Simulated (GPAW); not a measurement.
Runs of GPAW 26.7.0 on Cd2S. It takes space group P3m1 (No. 156, trigonal). Conventional cell: a = 3.963 Å, b = 3.963 Å, c = 5.809 Å, α = 90.00°, β = 90.00°, γ = 120.00°. Cd (site symmetry 3m) has 1 S at 2.52 Å as nearest neighbours. Around Cd (site symmetry 3m) lie 3 S at 2.60 Å. Around S (site symmetry 3m) lie 4 Cd at 2.52 to 2.60 Å. The cell comes from a database or a generator and needn't be the stable form of this composition.

```tsv
task	level	potentials or basis	cell	optimizer	fmax	max steps	target pressure	convergence	gap on the mesh (eV)	pressure (GPa)	largest force (eV/Å)
single point	TB-mBJ	GPAW PAW data sets for LDA (gpaw-data 1.2.1), pw	as given	-	-	-	-	-	0.24	-	-
relaxation of cell and atoms	PBEsol	PAW data sets generated in the run's folder for this functional, pw	relaxed to 2 GPa	BFGS	0.02 eV/Å	60	2 GPa	density=1e-05 forces=0.0001	0.28	2.0	-
relaxation of cell and atoms	PBEsol	PAW data sets generated in the run's folder for this functional, pw	relaxed to 30 GPa	BFGS	0.02 eV/Å	60	30 GPa	density=1e-05 forces=0.0001	none	29.9	0.02
relaxation of cell and atoms	PBEsol	PAW data sets generated in the run's folder for this functional, pw	relaxed to 10 GPa	BFGS	0.02 eV/Å	60	10 GPa	density=1e-05 forces=0.0001	none	9.9	0.01
relaxation of cell and atoms	PBEsol	PAW data sets generated in the run's folder for this functional, pw	relaxed	BFGS	0.02 eV/Å	60	-	density=1e-05 forces=0.0001	(a)	0.0	0.01
relaxation of cell and atoms	PBEsol	PAW data sets generated in the run's folder for this functional, pw	relaxed to 20 GPa	BFGS	0.02 eV/Å	60	20 GPa	density=1e-05 forces=0.0001	none	20.0	0.02
relaxation of cell and atoms	PBEsol	PAW data sets generated in the run's folder for this functional, pw	relaxed to 5 GPa	BFGS	0.02 eV/Å	60	5 GPa	density=1e-05 forces=0.0001	0.29	5.0	0.01
```

Alike in all rows: no spin polarisation; k mesh 6 × 6 × 4; cutoff (eV) 600; smearing fermi-dirac 0.05 eV.

Q: Fill in the values left out.

A: (a) 0.23.

Caveats: the real-space grid changes only in steps as the cell moves (some runs); a model potential gives levels but no total energy (some runs); the PAW data sets were made with another functional, which shifts forces and pressure a little (some runs).

A k mesh can miss the band edges, and the runs leave out spin-orbit coupling on Cd.

A gap of «none» marks a metal or a gap under the smearing width.

Runs at the PBE level aren't shown here.

Wall times with 3 atoms in the input: TB-mBJ single point, 86 s on one thread of Arm Neoverse V2; PBEsol cell relaxation (6 runs), 2.1 to 2.8 min each on one thread of AMD EPYC 9R45 (Zen 5). This isn't a like-for-like benchmark. The hosts were shared with other jobs.
